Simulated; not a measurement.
# Mg3Au: which structure is lowest

2 trial structures of Mg3Au are relaxed, then compared.

Method: DFT PBE, scalar-relativistic, plane waves, PAW.

### Step 1. The starting structure

The structure is hexagonal, space group P6_3/mmc (No. 194). The conventional cell has a = 4.664 Å, b = 4.664 Å, c = 8.477 Å, α = 90.00°, β = 90.00°, γ = 120.00°. Mg (site symmetry -6m2) has 3 Au at 2.69 Å and 6 Mg at 3.06 Å as nearest neighbours. Mg (site symmetry 3m) has 4 Au at 2.78 to 3.06 Å and 7 Mg at 2.93 to 3.06 Å as nearest neighbours. Au (site symmetry -6m2) has 11 Mg at 2.69 to 3.06 Å as nearest neighbours.

Coordinates:

```cif
data_structure
_symmetry_space_group_name_H-M 'P 1'
_symmetry_Int_Tables_number 1
_cell_length_a 4.6639
_cell_length_b 4.6639
_cell_length_c 8.4769
_cell_angle_alpha 90.000
_cell_angle_beta 90.000
_cell_angle_gamma 120.000
_cell_volume 159.68
loop_
_atom_site_label
_atom_site_type_symbol
_atom_site_fract_x
_atom_site_fract_y
_atom_site_fract_z
_atom_site_occupancy
Mg1 Mg 0.00000 0.00000 0.25000 1
Mg2 Mg 0.00000 0.00000 0.75000 1
Mg3 Mg 0.33333 0.66667 0.92263 1
Mg4 Mg 0.66667 0.33333 0.07737 1
Mg5 Mg 0.66667 0.33333 0.42263 1
Mg6 Mg 0.33333 0.66667 0.57737 1
Au1 Au 0.33333 0.66667 0.25000 1
Au2 Au 0.66667 0.33333 0.75000 1
```

This is candidate A: structure listed in a database for this formula (P6_3/mmc, No. 194).

### Step 2. A first look at the start (candidate A)

Contents of input.yaml:

```yaml
crystal:
  lattice:
    - [4.6638535474, 0.0, 0.0]
    - [-2.3319267737, 4.0390156516, 0.0]
    - [0.0, 0.0, 8.4768541]
  atoms:
    - { symbol: Mg, position: [0.0, 0.0, 0.25] }
    - { symbol: Mg, position: [0.0, 0.0, 0.75] }
    - { symbol: Mg, position: [0.33333333, 0.66666667, 0.92263022] }
    - { symbol: Mg, position: [0.66666667, 0.33333333, 0.07736978] }
    - { symbol: Mg, position: [0.66666667, 0.33333333, 0.42263022] }
    - { symbol: Mg, position: [0.33333333, 0.66666667, 0.57736978] }
    - { symbol: Au, position: [0.33333333, 0.66666667, 0.25] }
    - { symbol: Au, position: [0.66666667, 0.33333333, 0.75] }
basis:
  ecutwfc: 420
kpoints:
  mp_grid: { grid: [6, 6, 2] }
hamiltonian:
  xc: pbe
scf:
  occupations: { method: gaussian, width: 0.1 }
  lower_state_search: "off"
output:
  forces: true
  stress: true
  eigenvalues: true
```

The run is started by

```
> dft run input.yaml --threads 1 --pin off --max-ram 2560MiB --backend cpu --events-out ev --progress --plain --runs-dir out
```

Output (excerpt; [...] marks lines left out):

```text
Warning: RAYON_NUM_THREADS=1 ignored (pool sized by the plan → 1); use --threads N
[...]
Pseudopotentials: kind: paw
Pseudopotential: Mg, paw, valence charge 10, recommended cutoff 420 eV (normal), Mg.paw
Pseudopotential: Au, paw, valence charge 19, recommended cutoff 420 eV (normal), Au.paw
Functional definition: PBE
[...]
Crystal: 8 atoms, lattice volume = 159.682 Å³
Basis set: ecut = 420 eV, 3155 PW (Γ), exchange–correlation on 64×64×120 points (8 copies of the dense FFT grid, shifted against one another)
Bands: 59, of which v1, the nominal top of the filled ones, is band 49 counted from 1 (48 counted from 0)
Symmetry: 24 space group operations
Space group: P63/mmc (ITA 194), of the structure as read, at distance tolerance 5.4e-5 Å
[...]
Entropy (-TS):   -0.008771 eV (-1.096 meV/atom)
Fermi energy:    9.348863 eV
[...]
--- Forces (eV/Å), atoms counted from 1 ---
  atom   1  Mg     0.00000000    -0.00000000     0.00000000
  atom   2  Mg    -0.00000000     0.00000000     0.00000000
  atom   3  Mg     0.00000000    -0.00000000    -0.01752817
  atom   4  Mg    -0.00000000     0.00000000     0.01752817
  atom   5  Mg     0.00000000     0.00000000    -0.01752817
  atom   6  Mg    -0.00000000    -0.00000000     0.01752817
  atom   7  Au     0.00000000     0.00000000     0.00000000
  atom   8  Au     0.00000000    -0.00000000     0.00000000
[...]
--- Stress (GPa, compression-positive) ---
        2.035247       0.000000       0.000000
       -0.000000       2.035247       0.000000
        0.000000       0.000000       1.188175
  P = ⅓ Tr σ = 1.7529 GPa (17.529 kbar)
--- Band table (eV; the first three rows and the last of 14) ---
[...]
```

It took 5.5 s on 1 thread of Arm Neoverse V2, shared host; peak memory 0.42 GiB.

Read-out: pressure 1.8 GPa, largest force 0.02 eV/Å, gap on this mesh none (metal). The gap decides the next run's mesh: 12×12×6 points.

### Step 3. The relaxation (candidate A)

Edit input.yaml of step 2 so:

```diff
@@ -17,3 +17,3 @@
 kpoints:
-  mp_grid: { grid: [6, 6, 2] }
+  mp_grid: { grid: [12, 12, 6] }
 hamiltonian:
@@ -22,3 +22,2 @@
   occupations: { method: gaussian, width: 0.1 }
-  lower_state_search: "off"
 output:
@@ -27 +26,6 @@
   eigenvalues: true
+relax:
+  adjacent_minimum: "off"
+  f_tol: 0.01
+  max_steps: 80
+  cell: { stress_tol: 0.05 }
```

The run is started by

```
> dft run input.yaml --threads 1 --pin off --max-ram 2560MiB --backend cpu --events-out ev --progress --plain --runs-dir out
```

Output:

```text
Warning: RAYON_NUM_THREADS=1 ignored (pool sized by the plan → 1); use --threads N
Engine: dft, aarch64-unknown-linux-gnu
[... 4 set-up lines as earlier in the session ...]
  parameter kappa = 0.804
  parameter beta = 0.06672455060314922
  exchange = pbe_x(kappa = kappa, mu = beta*pi^2/3)
  correlation = pbe_c(beta = beta)
Crystal: 8 atoms, lattice volume = 159.682 Å³
Basis set: ecut = 420 eV, 3155 PW (Γ), exchange–correlation on 64×64×120 points (8 copies of the dense FFT grid, shifted against one another)
Bands: 59, of which v1, the nominal top of the filled ones, is band 49 counted from 1 (48 counted from 0)
[... 2 set-up lines as earlier in the session ...]
k-points: 76 of 864
Non-local potential: Mg, projectors of the file, l = 0: 3, l = 1: 2, l = 2: 1
Non-local potential: Au, projectors of the file, l = 0: 3, l = 1: 2, l = 2: 2, l = 3: 1
PAW form: soft (Blöchl's): semilocal exchange-correlation on the pseudo side does not see the compensation charge
PAW one-centre angular grid: Mg, 110 points (default); XC on 64 Gauss nodes
PAW one-centre angular grid: Au, 590 points (default); XC on 64 Gauss nodes
Initial density: superposition of atomic densities (neutral atoms: chi_scale 0, normalization atom), corrected by the library's trained network
Initial wavefunctions: pseudopotential atomic-orbital guess
Functional: x = pbe(κ = 0.804, μ = 0.2195149727645171), c = pbe(β = 0.06672455060314922)
SCF iter   1: F=—  HF=-37844.665054 eV  |F-HF|=—  |Δ(HF+E_count)|=         —  Δρ=1.62e-3  dr2=7.69e-3  ethr=1.77e-3  ⟨swp⟩=8.5  Hψ=17576  notcnv=0  defer=57
preconditioner: auto → Kerker (q_TF=auto, 2.515 Å⁻¹)  [metal: Δε(μ)=0.036 eV  Ē_g=7.633 eV  σ=0.100 eV  W_gap=0.20  n_scr=36 (ndim 8)  ℏωp=17.1 eV  f_vac=0.000  D(μ)=2.36/eV (n_scr^D=10)]
SCF iter   2: F=—  HF=-37844.665161 eV  |F-HF|=—  |Δ(HF+E_count)|=   1.06e-4  Δρ=1.04e-3  dr2=3.39e-3  ethr=7.85e-6  ⟨swp⟩=1.9  Hψ=6002  notcnv=0  defer=69
SCF iter   3: F=—  HF=-37844.664473 eV  |F-HF|=—  |Δ(HF+E_count)|=   6.88e-4  Δρ=3.18e-4  dr2=2.55e-4  ethr=3.46e-6  ⟨swp⟩=2.1  Hψ=5574  notcnv=0  defer=69
SCF iter   4: F=—  HF=-37844.664365 eV  |F-HF|=—  |Δ(HF+E_count)|=   1.08e-4  Δρ=1.08e-4  dr2=2.85e-5  ethr=2.61e-7  ⟨swp⟩=2.0  Hψ=6816  notcnv=0  defer=69
SCF iter   5: F=—  HF=-37844.664338 eV  |F-HF|=—  |Δ(HF+E_count)|=   2.75e-5  Δρ=4.78e-5  dr2=5.04e-6  ethr=2.90e-8  ⟨swp⟩=2.0  Hψ=5393  notcnv=0  defer=69
SCF iter   6: F=—  HF=-37844.664337 eV  |F-HF|=—  |Δ(HF+E_count)|=   3.16e-7  Δρ=1.19e-5  dr2=2.91e-7  ethr=5.14e-9  ⟨swp⟩=2.0  Hψ=5461  notcnv=0  defer=69
SCF iter   7: F=-37844.664337 eV  HF=-37844.664337 eV  |F-HF|=5.11e-9  |Δ(HF+E_count)|=   4.16e-8  Δρ=2.89e-6  dr2=2.21e-8  ethr=1.02e-10  ⟨swp⟩=10.0  Hψ=20458  notcnv=0
SCF 1 converged in 7 iterations: F = -37844.664337 eV  dr2 = 2.21e-8
relax step   1: F+E_penalty+E_count = -37844.66433731 eV  Δ(F+E_penalty+E_count) = +0.000e0 eV  max|allowed force component| = 3.374e-2 eV/Å  Δτ_max = 0.0000 Å  P = +1.718 GPa  Ω = 159.682 Å³  (7 SCF iters, dr2 threshold 1.00e-7 eV, accepted)
Crystal: 8 atoms, lattice volume = 165.968 Å³
Basis set: ecut = 420 eV, 3251 PW (Γ), exchange–correlation on 64×64×120 points (8 copies of the dense FFT grid, shifted against one another)
Initial density: handed on by an earlier stage of this run
Initial wavefunctions: those handed on with the density
iter 1 solved again at ethr=1.11e-4 eV; its pass at ethr=3.10e-3 eV (dr2=1.09e-1 eV) is discarded
SCF iter   1: F=—  HF=-37844.713561 eV  |F-HF|=—  |Δ(HF+E_count)|=         —  Δρ=5.71e-3  dr2=1.11e-1  ethr=1.11e-4  ⟨swp⟩=1.7  Hψ=20852  notcnv=0
preconditioner: auto → Kerker (q_TF=auto, 2.499 Å⁻¹)  [metal: Δε(μ)=0.024 eV  Ē_g=7.563 eV  σ=0.100 eV  W_gap=0.14  n_scr=36 (ndim 8)  ℏωp=16.8 eV  f_vac=0.000  D(μ)=2.48/eV (n_scr^D=10)]
SCF iter   2: F=—  HF=-37844.688639 eV  |F-HF|=—  |Δ(HF+E_count)|=   2.49e-2  Δρ=2.16e-3  dr2=1.47e-2  ethr=1.11e-4  ⟨swp⟩=2.0  Hψ=5182  notcnv=0
SCF iter   3: F=—  HF=-37844.684948 eV  |F-HF|=—  |Δ(HF+E_count)|=   3.69e-3  Δρ=9.46e-4  dr2=1.86e-3  ethr=1.50e-5  ⟨swp⟩=2.0  Hψ=5586  notcnv=0
SCF iter   4: F=—  HF=-37844.684384 eV  |F-HF|=—  |Δ(HF+E_count)|=   5.64e-4  Δρ=1.62e-4  dr2=6.68e-5  ethr=1.90e-6  ⟨swp⟩=2.0  Hψ=8199  notcnv=0
SCF iter   5: F=—  HF=-37844.684310 eV  |F-HF|=—  |Δ(HF+E_count)|=   7.44e-5  Δρ=4.99e-5  dr2=5.49e-6  ethr=6.82e-8  ⟨swp⟩=2.0  Hψ=5728  notcnv=0
SCF iter   6: F=-37844.684309 eV  HF=-37844.684309 eV  |F-HF|=4.07e-7  |Δ(HF+E_count)|=   8.23e-7  Δρ=1.36e-5  dr2=7.38e-7  ethr=8.16e-10  ⟨swp⟩=7.4  Hψ=18388  notcnv=0
SCF 2 converged in 6 iterations: F = -37844.684309 eV  dr2 = 7.38e-7
relax step   2: F+E_penalty+E_count = -37844.68430856 eV  Δ(F+E_penalty+E_count) = -1.997e-2 eV  max|allowed force component| = 6.057e-3 eV/Å  Δτ_max = 0.0075 Å  P = -0.611 GPa  Ω = 165.968 Å³  energy of the carried Pulay correction = -6.608e-4 eV  (6 SCF iters, dr2 threshold 8.00e-7 eV, accepted)
Crystal: 8 atoms, lattice volume = 164.277 Å³
Basis set: ecut = 420 eV, 3203 PW (Γ), exchange–correlation on 64×64×120 points (8 copies of the dense FFT grid, shifted against one another)
iter 1 solved again at ethr=6.13e-6 eV; its pass at ethr=3.10e-3 eV (dr2=6.01e-3 eV) is discarded
SCF iter   1: F=—  HF=-37844.689956 eV  |F-HF|=—  |Δ(HF+E_count)|=         —  Δρ=1.53e-3  dr2=7.79e-3  ethr=6.13e-6  ⟨swp⟩=2.2  Hψ=17080  notcnv=0
preconditioner: auto → Kerker (q_TF=auto, 2.503 Å⁻¹)  [metal: Δε(μ)=0.039 eV  Ē_g=7.468 eV  σ=0.100 eV  W_gap=0.22  n_scr=36 (ndim 8)  ℏωp=16.9 eV  f_vac=0.000  D(μ)=2.48/eV (n_scr^D=10)]
SCF iter   2: F=—  HF=-37844.688238 eV  |F-HF|=—  |Δ(HF+E_count)|=   1.72e-3  Δρ=5.57e-4  dr2=9.56e-4  ethr=6.13e-6  ⟨swp⟩=2.0  Hψ=5279  notcnv=0
SCF iter   3: F=—  HF=-37844.687999 eV  |F-HF|=—  |Δ(HF+E_count)|=   2.39e-4  Δρ=2.49e-4  dr2=1.26e-4  ethr=9.76e-7  ⟨swp⟩=2.0  Hψ=5576  notcnv=0
SCF iter   4: F=—  HF=-37844.687931 eV  |F-HF|=—  |Δ(HF+E_count)|=   6.83e-5  Δρ=4.23e-5  dr2=4.08e-6  ethr=1.29e-7  ⟨swp⟩=2.0  Hψ=8193  notcnv=0
SCF iter   5: F=-37844.687930 eV  HF=-37844.687930 eV  |F-HF|=1.22e-7  |Δ(HF+E_count)|=   1.33e-6  Δρ=1.22e-5  dr2=3.18e-7  ethr=8.16e-10  ⟨swp⟩=6.6  Hψ=17794  notcnv=0
SCF 3 converged in 5 iterations: F = -37844.687930 eV  dr2 = 3.18e-7
relax step   3: F+E_penalty+E_count = -37844.68792952 eV  Δ(F+E_penalty+E_count) = -3.621e-3 eV  max|allowed force component| = 1.422e-3 eV/Å  Δτ_max = 0.0017 Å  P = -0.032 GPa  Ω = 164.277 Å³  energy of the carried Pulay correction = -4.856e-4 eV  (5 SCF iters, dr2 threshold 8.00e-7 eV, accepted)
Initial wavefunctions: pseudopotential atomic-orbital guess (no wavefunctions were taken with the density)
iter 1 solved again at ethr=5.37e-8 eV; its pass at ethr=3.10e-3 eV (dr2=5.27e-5 eV) is discarded
SCF iter   1: F=—  HF=-37844.688165 eV  |F-HF|=—  |Δ(HF+E_count)|=         —  Δρ=1.65e-4  dr2=1.68e-6  ethr=5.37e-8  ⟨swp⟩=3.5  Hψ=27965  notcnv=0
preconditioner: auto → Kerker (q_TF=auto, 2.503 Å⁻¹)  [metal: Δε(μ)=0.037 eV  Ē_g=7.499 eV  σ=0.100 eV  W_gap=0.21  n_scr=36 (ndim 8)  ℏωp=16.9 eV  f_vac=0.000  D(μ)=2.48/eV (n_scr^D=10)]
SCF iter   2: F=—  HF=-37844.688323 eV  |F-HF|=—  |Δ(HF+E_count)|=   1.58e-4  Δρ=8.38e-5  dr2=4.74e-7  ethr=1.71e-9  ⟨swp⟩=2.0  Hψ=7390  notcnv=0
SCF iter   3: F=—  HF=-37844.688391 eV  |F-HF|=—  |Δ(HF+E_count)|=   6.77e-5  Δρ=8.75e-6  dr2=4.52e-8  ethr=4.84e-10  ⟨swp⟩=2.0  Hψ=4778  notcnv=0
SCF iter   4: F=—  HF=-37844.688392 eV  |F-HF|=—  |Δ(HF+E_count)|=   5.49e-7  Δρ=2.88e-6  dr2=1.24e-8  ethr=4.61e-11  ⟨swp⟩=2.0  Hψ=4846  notcnv=0
SCF iter   5: F=—  HF=-37844.688392 eV  |F-HF|=—  |Δ(HF+E_count)|=   4.82e-8  Δρ=4.88e-7  dr2=5.11e-10  ethr=1.27e-11  ⟨swp⟩=2.0  Hψ=5759  notcnv=0
SCF iter   6: F=-37844.688392 eV  HF=-37844.688392 eV  |F-HF|=0.00e0  |Δ(HF+E_count)|=  1.46e-11  Δρ=1.31e-7  dr2=4.59e-11  ethr=1.00e-12  ⟨swp⟩=5.7  Hψ=15236  notcnv=0
SCF 4 converged in 6 iterations: F = -37844.688392 eV  dr2 = 4.59e-11
relax step   4: F+E_penalty+E_count = -37844.68839171 eV  Δ(F+E_penalty+E_count) = -4.622e-4 eV  max|allowed force component| = 1.493e-3 eV/Å  Δτ_max = 0.0000 Å  P = -0.034 GPa  Ω = 164.277 Å³  stress off target by 4.20e-2 GPa  SCF on the basis re-selected at this cell (its energy is not comparable with the rows above)  (6 SCF iters)
basis re-selected at this cell: Δ(F+E_penalty+E_count) = -4.622e-4 eV, ΔP = -0.002 GPa vs the last step (what re-selecting the basis moved, of the pressure what is left beyond the Pulay correction that the steps carried, after the strain that the cell walked since its last selection, with what the two solves' SCF thresholds leave and, on support functions, any second-order correction that the steps lacked; it is no measure of the basis error at this ecutwfc). This SCF's stress stands 4.20e-2 GPa from its target on what of the cell is left free (relax.cell.stress_tol is 5.00e-2 GPa) and its largest allowed force component is 1.49e-3 eV/Å (relax.f_tol is 1.00e-2 eV/Å): within both
SCF converged after 6 iterations
Free energy (F): -37844.688392 eV
Harris-Foulkes:  -37844.688392 eV  (|F-HF|=0.00e0)
Internal energy: -37844.675998 eV  (E = F + TS)
E sigma→0 (E₀):  -37844.682195 eV
Entropy (-TS):   -0.012393 eV (-1.549 meV/atom)
Fermi energy:    9.052366 eV
--- Per-component energies (eV) ---
  E_band       = -2815.531104
  E_kinetic    = 1659.397290
  E_local      = -14637.961841  (includes V_loc(G=0)·N_el)
  E_nonlocal   = 713.531510
  E_hartree    = 5555.660136
  E_xc         = -631.234475
  E_vxc        = -776.672890  (∫ρ·V_xc dr)
  E_paw        = -21163.297639  (= ΣΔE_a)
  E_vpaw       = -885.148252  (= ΣTr[D̂ρ^β])
  E_aug_tail   = 0.002802  (compensation charges beyond the density's cutoff)
  E_ewald      = -9340.773783
  E_smearing   = -0.012393  (= −TS)
  E_closure    = 0.000000  (closes the sum)
  Σ components = -37844.688392   (vs F -37844.688392, Δ=0.00e0)
--- Forces (eV/Å), atoms counted from 1 ---
  atom   1  Mg    -0.00000000    -0.00000000     0.00000000
  atom   2  Mg    -0.00000000     0.00000000     0.00000000
  atom   3  Mg    -0.00000000    -0.00000000     0.00149349
  atom   4  Mg     0.00000000     0.00000000    -0.00149349
  atom   5  Mg    -0.00000000     0.00000000     0.00149349
  atom   6  Mg    -0.00000000    -0.00000000    -0.00149349
  atom   7  Au    -0.00000000     0.00000000     0.00000000
  atom   8  Au    -0.00000000    -0.00000000     0.00000000
  max |Σ_I F_I| component: 4.80e-17 eV/Å
--- Stress (GPa, compression-positive) ---
       -0.029841      -0.000000       0.000000
        0.000000      -0.029841       0.000000
        0.000000       0.000000      -0.041984
  P = ⅓ Tr σ = -0.0339 GPa (-0.339 kbar)
--- Band table (eV; the first three rows and the last of 76) ---
  k-point 0: bands = ["-97.2104", "-97.2104", "-66.8461", "-66.8447", "-66.8429", "-66.8415", "-66.7395", "-66.7395", "-48.6056", "-48.6056", "-48.6055", "-48.6055", "-48.5865", "-48.5865", "-33.6152", "-33.6152", "-33.6129", "-33.6129", "-33.5993", "-33.5993", "-33.5968", "-33.5968", "-33.5924", "-33.5874", "-33.5735", "-33.5686", "-33.5346", "-33.5339", "-33.4746", "-33.4746", "-33.4745", "-33.4745", "1.2104", "2.4681", "3.8898", "4.0130", "4.0130", "4.0387", "4.0387", "4.3012", "4.3012", "4.3433", "4.3601", "4.4112", "4.4112", "9.7010", "10.1881", "10.1881", "10.8483", "11.1442", "11.1442", "11.8063", "12.5089", "12.5089", "12.8782", "12.9482", "13.2587", "13.2587", "13.2646"]
  k-point 1: bands = ["-97.2104", "-97.2104", "-66.8460", "-66.8448", "-66.8428", "-66.8416", "-66.7395", "-66.7395", "-48.6056", "-48.6056", "-48.6055", "-48.6055", "-48.5865", "-48.5865", "-33.6150", "-33.6150", "-33.6131", "-33.6131", "-33.5991", "-33.5991", "-33.5970", "-33.5970", "-33.5921", "-33.5878", "-33.5731", "-33.5689", "-33.5345", "-33.5339", "-33.4746", "-33.4746", "-33.4745", "-33.4745", "1.2666", "2.3294", "3.8857", "4.0131", "4.0131", "4.0303", "4.0357", "4.0357", "4.3102", "4.3102", "4.4052", "4.4052", "4.9343", "8.8907", "10.2405", "10.2405", "11.0781", "11.0781", "11.6066", "11.8399", "12.3436", "12.3436", "12.7424", "12.8747", "12.8747", "13.1025", "13.6095"]
  k-point 2: bands = ["-97.2104", "-97.2104", "-66.8458", "-66.8452", "-66.8424", "-66.8418", "-66.7395", "-66.7395", "-48.6056", "-48.6056", "-48.6056", "-48.6056", "-48.5865", "-48.5865", "-33.6147", "-33.6147", "-33.6135", "-33.6135", "-33.5986", "-33.5986", "-33.5974", "-33.5974", "-33.5912", "-33.5887", "-33.5722", "-33.5698", "-33.5344", "-33.5341", "-33.4746", "-33.4746", "-33.4746", "-33.4746", "1.4317", "2.0192", "3.8770", "3.9069", "4.0149", "4.0149", "4.0282", "4.0282", "4.3333", "4.3333", "4.3879", "4.3879", "5.7320", "7.7562", "10.3924", "10.3924", "10.8822", "10.8822", "11.9414", "12.2270", "12.2283", "12.2283", "12.5304", "12.5304", "12.6096", "13.2613", "13.8273"]
  k-point 75: bands = ["-97.2104", "-97.2104", "-66.8445", "-66.8445", "-66.8431", "-66.8431", "-66.7396", "-66.7396", "-48.6057", "-48.6057", "-48.6055", "-48.6055", "-48.5865", "-48.5865", "-33.6165", "-33.6165", "-33.6090", "-33.6090", "-33.6076", "-33.6076", "-33.5962", "-33.5962", "-33.5875", "-33.5875", "-33.5696", "-33.5696", "-33.5338", "-33.5338", "-33.4746", "-33.4746", "-33.4744", "-33.4744", "3.6663", "3.6663", "3.8874", "3.8874", "3.9390", "3.9390", "4.1919", "4.1919", "4.2517", "4.2517", "4.4863", "4.4863", "5.7103", "5.7103", "6.3204", "6.3204", "8.8207", "8.8207", "10.5515", "10.5515", "10.7237", "10.7237", "14.0601", "14.0601", "14.8691", "14.8691", "14.9087"]
--- Relaxed structure (3 steps of the walk, 3 accepted, 1 SCFs on fresh bases) ---
  F+E_penalty+E_count = -37844.68839171 eV   max|allowed force component| = 1.493e-3 eV/Å   (the final SCF, on the basis selected at the relaxed cell)
  cell:  # Å, volume = 164.2769 Å³
    - [4.7109042402851005, 0.0, 0.0]
    - [-2.3554521201425502, 4.079762746882728, 0.0]
    - [0.0, 0.0, 8.547463755987108]
  atoms:
    - { symbol: Mg, position: [-2.7037643022147075e-34, -3.342787586290249e-34, 0.25] }
    - { symbol: Mg, position: [-3.0972395459435214e-35, -4.817985079794265e-35, 0.75] }
    - { symbol: Mg, position: [0.3333333333333333, 0.6666666666666666, 0.9233146809697602] }
    - { symbol: Mg, position: [0.6666666666666666, 0.3333333333333333, 0.07668531903023995] }
    - { symbol: Mg, position: [0.6666666666666666, 0.3333333333333333, 0.4233146809697601] }
    - { symbol: Mg, position: [0.3333333333333333, 0.6666666666666666, 0.5766853190302399] }
    - { symbol: Au, position: [0.3333333333333333, 0.6666666666666666, 0.25] }
    - { symbol: Au, position: [0.6666666666666666, 0.3333333333333333, 0.75] }
```

Wall time 2.1 min (1 thread of Arm Neoverse V2, shared host); peak memory 0.72 GiB.

Step by step:

```csv
step,energy from step 1 (eV/cell),largest force component (eV/Å),pressure (GPa),volume (Å³)
1,0.0000,0.0337,1.72,159.68
2,-0.0200,0.0061,-0.61,165.97
3,-0.0236,0.0014,-0.03,164.28
4,-0.0241,0.0015,-0.03,164.28
```

Step 1 is the start. Step 4 repeats the geometry before it on a plane-wave basis chosen anew for that cell, so its energy need not be comparable with the rows above.

|  | before | after | change |
| --- | --- | --- | --- |
| a (Å) | 4.664 | 4.711 | +1.0 % |
| b (Å) | 4.664 | 4.711 | +1.0 % |
| c (Å) | 8.477 | 8.547 | +0.8 % |
| volume (Å³/atom) | 19.96 | 20.53 | +2.9 % |
| shortest distance (Å) | 2.693 | 2.720 | +1.0 % |
| space group (0.01 Å) | P6_3/mmc | P6_3/mmc | same |

Forces and stress were held to the start's 24 operations: a distortion of lower symmetry was not tested.

(Continued in part 2 of 3.)
